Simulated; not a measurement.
Program: an electronic-structure code.

Input:

```yaml
crystal:
  lattice:
    - [5.118, 0.0, 0.0]
    - [0.0, 5.1857, 0.0]
    - [-0.858663, 0.0, 5.213867]
  atoms:
    - { symbol: Hf, position: [0.2755, 0.0397, 0.208] }
    - { symbol: Hf, position: [0.7245, 0.5397, 0.292] }
    - { symbol: Hf, position: [0.7245, 0.9603, 0.792] }
    - { symbol: Hf, position: [0.2755, 0.4603, 0.708] }
    - { symbol: O, position: [0.4487, 0.7581, 0.4801] }
    - { symbol: O, position: [0.5513, 0.2581, 0.0199] }
    - { symbol: O, position: [0.5513, 0.2419, 0.5199] }
    - { symbol: O, position: [0.4487, 0.7419, 0.9801] }
    - { symbol: O, position: [0.0742, 0.3316, 0.3467] }
    - { symbol: O, position: [0.9258, 0.8316, 0.1533] }
    - { symbol: O, position: [0.9258, 0.6684, 0.6533] }
    - { symbol: O, position: [0.0742, 0.1684, 0.8467] }
basis:
  ecutwfc: 500.0
kpoints:
  mp_grid: { grid: [3, 3, 3] }
hamiltonian:
  xc: r2scan
  pseudopotentials: { kind: paw, paw: { folder: soft_1 } }
scf:
  occupations: { method: fermi_dirac, width: 0.17 }
  lower_state_search: "off"
  max_iter: 94
md:
  timestep: 1.5
  n_steps: 25
  ensemble: nvt_langevin
  temperature: 300.0
  initial_velocities: maxwell_boltzmann
  seed: 261507
  friction: 0.02
  pressure: 1.0
```

Launched with:

```bash
$ dft run input.yaml --threads 4 --pin off --max-ram 10240MiB --backend cpu --events-out ev --progress --plain --runs-dir out
```

Question: What happens when this is run?

Answer: The input was rejected before any iteration.

```
Error: invalid value for `md.pressure`: only applies to ensemble: npt_langevin — drop it or switch ensemble
```

Run time: the r2SCAN dynamics run behind this (12 atoms in its input) lasted 0.06 s of wall time on 4 threads of Intel Xeon at 2.5 GHz (Skylake/Cascade Lake). The host was shared, and the program was a development build.
